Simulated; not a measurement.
Program: an electronic-structure code.

Input file:

```yaml
crystal:
  lattice:
    - [-4.315612, -2.49162, 7.721807]
    - [4.315612, -2.49162, 7.721807]
    - [0.0, 4.983239, 7.721807]
  atoms:
    - { symbol: Eu, position: [0.50542341, 0.48033617, 0.5161978], spin: 7.0 }
    - { symbol: S, position: [0.20886645, 0.23557152, 0.23138587] }
    - { symbol: S, position: [0.78941291, 0.73593296, 0.77171743] }
    - { symbol: Rb, position: [0.45048625, 0.51248984, 0.00870927] }
    - { symbol: Eu, position: [-0.02100835, -0.00987921, 0.52355615], spin: 7.0 }
    - { symbol: S, position: [0.7081714, 0.7221809, 0.23030385] }
    - { symbol: S, position: [0.26661779, 0.30361064, 0.75905004] }
    - { symbol: Rb, position: [0.49757717, 0.02354562, 0.44603344] }
    - { symbol: Eu, position: [-0.02718485, 0.4650286, 0.02730096], spin: 7.0 }
    - { symbol: S, position: [0.69997058, 0.21905172, 0.76209424] }
    - { symbol: S, position: [0.27919745, 0.72458624, 0.29554261] }
    - { symbol: Rb, position: [-0.05862514, 0.4854757, 0.50294059] }
    - { symbol: Eu, position: [0.46739443, 0.00253897, 0.00170964], spin: 7.0 }
    - { symbol: S, position: [0.24815961, 0.75990901, 0.68987782] }
    - { symbol: S, position: [0.7176918, 0.28127321, 0.27928778] }
magnetization:
  spin_polarized: true
total_charge: -1
basis:
  ecutwfc: 420.0
kpoints:
  mp_grid: { grid: [2, 2, 2] }
hamiltonian:
  xc: lda
scf:
  occupations: { method: fermi_dirac, width: 0.05 }
  lower_state_search: "off"
  max_iter: 58
md:
  timestep: 3.0
  n_steps: 25
  ensemble: nve
  temperature: 1120.0
  initial_velocities: maxwell_boltzmann
  seed: 337977
  temperature_schedule: [{ n_steps: 10, end_temperature: 100.0 }]
```

Launched with:

```bash
$ dft run input.yaml --threads 4 --pin off --max-ram 10240MiB --backend cpu --events-out ev --progress --plain --runs-dir out
```

Q: Does this input run?

A: The input was rejected before any iteration.

```
Error: invalid value for `md.temperature_schedule`: only applies to ensemble: nvt_langevin, nvt_nose_hoover or npt_langevin, whose set-point it moves — drop it or switch ensemble
```

Time and hardware: the LDA dynamics run behind this (15 atoms in its input) lasted 0.33 s of wall time on 4 threads of Intel Xeon Platinum 8488C (Sapphire Rapids), with a peak memory of 0.13 GiB. The host was shared with other jobs. The program was a development build.
